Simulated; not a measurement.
# The antimony atom (quartet): density functionals in def2-TZVP

Aim: run the antimony atom (quartet) with a set of functionals in one basis and compare levels, spin and time.

The runs use an electronic-structure code, Gaussian basis; def2-TZVP, all electrons in the functionals, frozen cores in the correlation of double hybrids and RPA.

To be run: SPW92, PBE, BLYP, revPBE, r2SCAN, B97M-V, PBE0, B3LYP, r2SCANh, r2SCAN0, BHLYP, CAM-B3LYP, wB97X-V, wB97M-V, HSE06, B2PLYP, PBE-QIDH, RPA-PBE.

### 1 The atom

A free atom, in its lowest state of this spin that the program finds. No spin-orbit coupling is included. Elements past krypton take def2 core potentials.

1 atom, charge 0, spin multiplicity 4.

No dispersion term is added; B97M-V, wB97X-V, wB97M-V hold VV10 nonlocal correlation. B3LYP takes the VWN-RPA correlation. HSE06 is the plane-wave form.

### 2 SPW92 (unrestricted)

in.yaml

```yaml
crystal:
  periodic: [false, false, false]
  atoms:
    - {symbol: Sb, position_ang: [0.000000, 0.000000, 0.000000]}
basis:
  gaussian: {orbitals: def2-TZVP}
magnetization: {spin_polarized: true, initial_magnetization: 3}
hamiltonian: {xc: {name: SPW92}}
```

The run is started by

```console
$ dft run in.yaml --threads 1 --pin off --events-out ev --progress --plain --max-ram 2393MiB
```

The log of the run:

```text
Functional definition: SPW92
  name "SPW92"
  cite "Dirac, Proc. Camb. Phil. Soc. 26, 376 (1930) doi:10.1017/S0305004100016108"
  cite "Slater, Phys. Rev. 81, 385 (1951) doi:10.1103/PhysRev.81.385"
  cite "Perdew & Wang, Phys. Rev. B 45, 13244 (1992) doi:10.1103/PhysRevB.45.13244"
  exchange = slater_x
  correlation = pw_c
374 factors; their error is unknown
mean field evaluation 1: about -6526.0225 eV, gradient 3.5e0 eV
mean field evaluation 2: about -6526.0897 eV, gradient 1.0e0 eV
mean field evaluation 4: about -6526.0993 eV, gradient 1.6e-2 eV
mean field evaluation 8: about -6526.0962 eV, gradient 2.1e-5 eV
mean field -6526.09615885 eV, -239.8296102909 hartree, gradient 2.1e-5 eV, S^2 3.750487; 0 other end points of the search recorded, 0 dependent functions left out
reference -6526.09617955 eV, -239.8296110514 hartree; 13, 10 occupied and 37, 40 virtual orbitals, 374 factors
Total energy: -6526.09617955 eV, -239.8296110514 hartree
```

Wall time 0.18 s (1 thread of Intel Xeon 6975P-C, shared host).

From the report: ⟨S²⟩ of the determinant 3.750 (pure quartet: 3.75).

### 3 PBE (unrestricted)

Edit in.yaml of step 2 so:

```diff
@@ -7,2 +7,3 @@
 magnetization: {spin_polarized: true, initial_magnetization: 3}
-hamiltonian: {xc: {name: SPW92}}
+hamiltonian: {xc: {name: PBE}}
+output: {orbitals: {seedname: orbitals}}
```

The command is unchanged.

The log of the run:

```text
Functional definition: PBE
  name "PBE"
  cite "Perdew, Burke & Ernzerhof, Phys. Rev. Lett. 77, 3865 (1996) doi:10.1103/PhysRevLett.77.3865"
  parent pbe
  parameter kappa = 0.804
  parameter beta = 0.06672455060314922
  exchange = pbe_x(kappa = kappa, mu = beta*pi^2/3)
  correlation = pbe_c(beta = beta)
374 factors; their error is unknown
mean field evaluation 1: about -6536.3120 eV, gradient 2.5e0 eV
mean field evaluation 2: about -6536.3608 eV, gradient 1.9e0 eV
mean field evaluation 4: about -6536.3802 eV, gradient 1.3e-2 eV
mean field evaluation 8: about -6536.3770 eV, gradient 2.5e-5 eV
mean field -6536.37700015 eV, -240.2074242400 hartree, gradient 2.5e-5 eV, S^2 3.750741; 0 other end points of the search recorded, 0 dependent functions left out
reference -6536.37702716 eV, -240.2074252325 hartree; 13, 10 occupied and 37, 40 virtual orbitals, 374 factors
Total energy: -6536.37702716 eV, -240.2074252325 hartree
```

Run time: 0.33 s. Hardware: 1 thread of Intel Xeon 6975P-C, shared host.

From the report: ⟨S²⟩ of the determinant 3.751 (pure quartet: 3.75).

### 4 BLYP (unrestricted)

Edit in.yaml of step 3 so:

```diff
@@ -7,3 +7,2 @@
 magnetization: {spin_polarized: true, initial_magnetization: 3}
-hamiltonian: {xc: {name: PBE}}
-output: {orbitals: {seedname: orbitals}}
+hamiltonian: {xc: {name: BLYP}}
```

The command is unchanged.

The log of the run:

```text
Functional definition: BLYP
  name "BLYP"
  cite "Becke, Phys. Rev. A 38, 3098 (1988) doi:10.1103/PhysRevA.38.3098"
  cite "Lee, Yang & Parr, Phys. Rev. B 37, 785 (1988) doi:10.1103/PhysRevB.37.785"
  parameter beta = 0.0042
  parameter a = 0.04918
  parameter b = 0.132
  parameter c = 0.2533
  parameter d = 0.349
  exchange = b88_x(beta = beta)
  correlation = lyp_c(a = a, b = b, c = c, d = d)
374 factors; their error is unknown
mean field evaluation 1: about -6535.1003 eV, gradient 2.8e0 eV
mean field evaluation 2: about -6535.1566 eV, gradient 2.2e0 eV
mean field evaluation 4: about -6535.1838 eV, gradient 1.2e-2 eV
mean field evaluation 8: about -6535.1805 eV, gradient 2.0e-5 eV
mean field -6535.18048753 eV, -240.1634532122 hartree, gradient 2.0e-5 eV, S^2 3.750382; 0 other end points of the search recorded, 0 dependent functions left out
reference -6535.18068293 eV, -240.1634603933 hartree; 13, 10 occupied and 37, 40 virtual orbitals, 374 factors
Total energy: -6535.18068293 eV, -240.1634603933 hartree
```

It took 0.33 s on 1 thread of Intel Xeon 6975P-C, shared host.

From the report: ⟨S²⟩ of the determinant 3.750 (pure quartet: 3.75).

### 5 revPBE (unrestricted)

Edit in.yaml of step 4 so:

```diff
@@ -7,2 +7,2 @@
 magnetization: {spin_polarized: true, initial_magnetization: 3}
-hamiltonian: {xc: {name: BLYP}}
+hamiltonian: {xc: {name: revPBE}}
```

The command is unchanged.

The log of the run:

```text
Functional definition: revPBE
  name "revPBE"
  cite "Zhang & Yang, Phys. Rev. Lett. 80, 890 (1998) doi:10.1103/PhysRevLett.80.890"
  cite "Perdew, Burke & Ernzerhof, Phys. Rev. Lett. 77, 3865 (1996) doi:10.1103/PhysRevLett.77.3865"
  parameter kappa = 1.245
  parameter beta = 0.06672455060314922
  exchange = pbe_x(kappa = kappa, mu = beta*pi^2/3)
  correlation = pbe_c(beta = beta)
374 factors; their error is unknown
mean field evaluation 1: about -6537.8510 eV, gradient 2.5e0 eV
mean field evaluation 2: about -6537.8972 eV, gradient 2.2e0 eV
mean field evaluation 4: about -6537.9192 eV, gradient 1.8e-2 eV
mean field evaluation 8: about -6537.9160 eV, gradient 3.9e-5 eV
mean field -6537.91595900 eV, -240.2639799346 hartree, gradient 3.9e-5 eV, S^2 3.750845; 0 other end points of the search recorded, 0 dependent functions left out
reference -6537.91599254 eV, -240.2639811671 hartree; 13, 10 occupied and 37, 40 virtual orbitals, 374 factors
Total energy: -6537.91599254 eV, -240.2639811671 hartree
```

Run time: 0.3 s. Hardware: 1 thread of Intel Xeon 6975P-C, shared host.

From the report: ⟨S²⟩ of the determinant 3.751 (pure quartet: 3.75).

### 6 r2SCAN (unrestricted)

Edit in.yaml of step 5 so:

```diff
@@ -7,2 +7,2 @@
 magnetization: {spin_polarized: true, initial_magnetization: 3}
-hamiltonian: {xc: {name: revPBE}}
+hamiltonian: {xc: {name: r2SCAN}}
```

Same command.

The log of the run:

```text
Functional definition: r2SCAN
  name "r2SCAN"
  cite "Furness, Kaplan, Ning, Perdew & Sun, J. Phys. Chem. Lett. 11, 8208 (2020) doi:10.1021/acs.jpclett.0c02405"
  cite "Furness, Kaplan, Ning, Perdew & Sun, J. Phys. Chem. Lett. 11, 9248 (2020) doi:10.1021/acs.jpclett.0c03077"
  parent r2scan
  parameter k0 = 0.174
  parameter k1 = 0.065
  parameter a1 = 4.9479
  exchange = r2scan_x(k0 = k0, k1 = k1, a1 = a1)
  correlation = r2scan_c
374 factors; their error is unknown
mean field evaluation 1: about -6539.1057 eV, gradient 3.0e0 eV
mean field evaluation 2: about -6539.1561 eV, gradient 2.4e0 eV
mean field evaluation 4: about -6539.1744 eV, gradient 5.6e-2 eV
mean field evaluation 8: about -6539.1725 eV, gradient 2.2e-4 eV
mean field -6539.17253613 eV, -240.3101582923 hartree, gradient 1.9e-5 eV, S^2 3.751673; 0 other end points of the search recorded, 0 dependent functions left out
reference -6539.17254736 eV, -240.3101587051 hartree; 13, 10 occupied and 37, 40 virtual orbitals, 374 factors
Total energy: -6539.17254736 eV, -240.3101587051 hartree
```

Run time: 0.69 s. Hardware: 1 thread of Intel Xeon 6975P-C, shared host.

From the report: ⟨S²⟩ of the determinant 3.752 (pure quartet: 3.75).

### 7 B97M-V (unrestricted)

Edit in.yaml of step 6 so:

```diff
@@ -7,2 +7,2 @@
 magnetization: {spin_polarized: true, initial_magnetization: 3}
-hamiltonian: {xc: {name: r2SCAN}}
+hamiltonian: {xc: {name: B97M-V}}
```

Launched as before.

The log of the run (excerpt; [...] marks lines left out):

```text
Functional definition: B97M-V
  name "B97M-V"
  cite "Mardirossian & Head-Gordon, J. Chem. Phys. 142, 074111 (2015) doi:10.1063/1.4907719"
  cite "Becke, J. Chem. Phys. 107, 8554 (1997) doi:10.1063/1.475007"
  cite "Vydrov & Van Voorhis, J. Chem. Phys. 133, 244103 (2010) doi:10.1063/1.3521275"
  # Of w^i u^j: cxij and so on, Table III.
[...]
  gx(w, u) = cx00 + cx01*u + cx02*u^2 + (cx10 + cx11*u)*w
  gss(w, u) = css00 + css02*u^2 + css10*w + (css32*w^3 + css42*w^4)*u^2
  gos(w, u) = cos00 + cos01*u + cos03*u^3 + cos10*w + cos32*w^3*u^2
[...]
      + integral(e_c_pw_mod_opposite_spin*gos(b97_w_opposite, b97_u_opposite)) + vv10(b, c)
374 factors; their error is unknown
[...]
mean field -6536.28764548 eV, -240.2041405164 hartree, gradient 2.5e-6 eV, S^2 3.750992; 0 other end points of the search recorded, 0 dependent functions left out
reference -6536.28768552 eV, -240.2041419879 hartree; 13, 10 occupied and 37, 40 virtual orbitals, 374 factors
Total energy: -6536.28768552 eV, -240.2041419879 hartree
```

It took 1.1 s on 1 thread of Intel Xeon 6975P-C, shared host.

From the report: ⟨S²⟩ of the determinant 3.751 (pure quartet: 3.75).

### 8 PBE0 (unrestricted)

Edit in.yaml of step 7 so:

```diff
@@ -7,2 +7,3 @@
 magnetization: {spin_polarized: true, initial_magnetization: 3}
-hamiltonian: {xc: {name: B97M-V}}
+hamiltonian: {xc: {name: PBE0}}
+output: {orbitals: {seedname: orbitals}}
```

The command is unchanged.

The log of the run:

```text
Functional definition: PBE0
  name "PBE0"
  cite "Adamo & Barone, J. Chem. Phys. 110, 6158 (1999) doi:10.1063/1.478522"
  cite "Perdew, Burke & Ernzerhof, Phys. Rev. Lett. 77, 3865 (1996) doi:10.1103/PhysRevLett.77.3865"
  parent pbe
  parameter a = 0.25
  parameter kappa = 0.804
  parameter beta = 0.06672455060314922
  exchange = (1 - a)*pbe_x(kappa = kappa, mu = beta*pi^2/3) + a*exact_x
  correlation = pbe_c(beta = beta)
404 factors; their error is unknown
mean field evaluation 1: about -6536.5623 eV, gradient 2.1e0 eV
mean field evaluation 2: about -6536.5920 eV, gradient 1.4e0 eV
mean field evaluation 4: about -6536.5979 eV, gradient 2.8e-2 eV
mean field evaluation 8: about -6536.7961 eV, gradient 7.7e-4 eV
mean field -6536.79614785 eV, -240.2228276338 hartree, gradient 6.1e-5 eV, S^2 3.751018; 0 other end points of the search recorded, 0 dependent functions left out
reference -6536.79616814 eV, -240.2228283795 hartree; 13, 10 occupied and 37, 40 virtual orbitals, 404 factors
Total energy: -6536.79616814 eV, -240.2228283795 hartree
```

Run time: 0.33 s. Hardware: 1 thread of Intel Xeon 6975P-C, shared host.

From the report: ⟨S²⟩ of the determinant 3.751 (pure quartet: 3.75).

### 9 B3LYP (unrestricted)

Edit in.yaml of step 8 so:

```diff
@@ -7,3 +7,2 @@
 magnetization: {spin_polarized: true, initial_magnetization: 3}
-hamiltonian: {xc: {name: PBE0}}
-output: {orbitals: {seedname: orbitals}}
+hamiltonian: {xc: {name: B3LYP}}
```

Same command.

The log of the run:

```text
Functional definition: B3LYP
  name "B3LYP"
  cite "Stephens, Devlin, Chabalowski & Frisch, J. Phys. Chem. 98, 11623 (1994) doi:10.1021/j100096a001"
  cite "Becke, Phys. Rev. A 38, 3098 (1988) doi:10.1103/PhysRevA.38.3098"
  cite "Lee, Yang & Parr, Phys. Rev. B 37, 785 (1988) doi:10.1103/PhysRevB.37.785"
  cite "Vosko, Wilk & Nusair, Can. J. Phys. 58, 1200 (1980) doi:10.1139/p80-159"
  parameter a0 = 0.2
  parameter ax = 0.72
  parameter ac = 0.81
  exchange = (1 - a0 - ax)*slater_x + ax*b88_x + a0*exact_x
  correlation = (1 - ac)*vwn_rpa_c + ac*lyp_c
399 factors; their error is unknown
mean field evaluation 1: about -6538.5228 eV, gradient 2.3e0 eV
mean field evaluation 2: about -6538.5587 eV, gradient 1.6e0 eV
mean field evaluation 4: about -6538.5678 eV, gradient 2.2e-2 eV
mean field evaluation 8: about -6538.7269 eV, gradient 8.8e-4 eV
mean field -6538.72686133 eV, -240.2937800456 hartree, gradient 4.5e-5 eV, S^2 3.750538; 0 other end points of the search recorded, 0 dependent functions left out
reference -6538.72700445 eV, -240.2937853054 hartree; 13, 10 occupied and 37, 40 virtual orbitals, 399 factors
Total energy: -6538.72700445 eV, -240.2937853054 hartree
```

Run time: 0.33 s. Hardware: 1 thread of Intel Xeon 6975P-C, shared host.

From the report: ⟨S²⟩ of the determinant 3.751 (pure quartet: 3.75).

### 10 r2SCANh (unrestricted)

Edit in.yaml of step 9 so:

```diff
@@ -7,2 +7,2 @@
 magnetization: {spin_polarized: true, initial_magnetization: 3}
-hamiltonian: {xc: {name: B3LYP}}
+hamiltonian: {xc: {name: r2SCANh}}
```

Launched as before.

The log of the run (excerpt; [...] marks lines left out):

```text
Functional definition: r2SCANh
  name "r2SCANh"
  cite "Bursch, Neugebauer, Ehlert & Grimme, J. Chem. Phys. 156, 134105 (2022) doi:10.1063/5.0086040"
  cite "Furness, Kaplan, Ning, Perdew & Sun, J. Phys. Chem. Lett. 11, 8208 (2020) doi:10.1021/acs.jpclett.0c02405"
  cite "Furness, Kaplan, Ning, Perdew & Sun, J. Phys. Chem. Lett. 11, 9248 (2020) doi:10.1021/acs.jpclett.0c03077"
  parent r2scan
[...]
377 factors; their error is unknown
[...]
mean field -6538.88387737 eV, -240.2995502787 hartree, gradient 4.1e-5 eV, S^2 3.751638; 0 other end points of the search recorded, 0 dependent functions left out
reference -6538.88388766 eV, -240.2995506568 hartree; 13, 10 occupied and 37, 40 virtual orbitals, 377 factors
Total energy: -6538.88388766 eV, -240.2995506568 hartree
```

It took 0.72 s on 1 thread of Intel Xeon 6975P-C, shared host.

From the report: ⟨S²⟩ of the determinant 3.752 (pure quartet: 3.75).

[end of part 1 of 2]
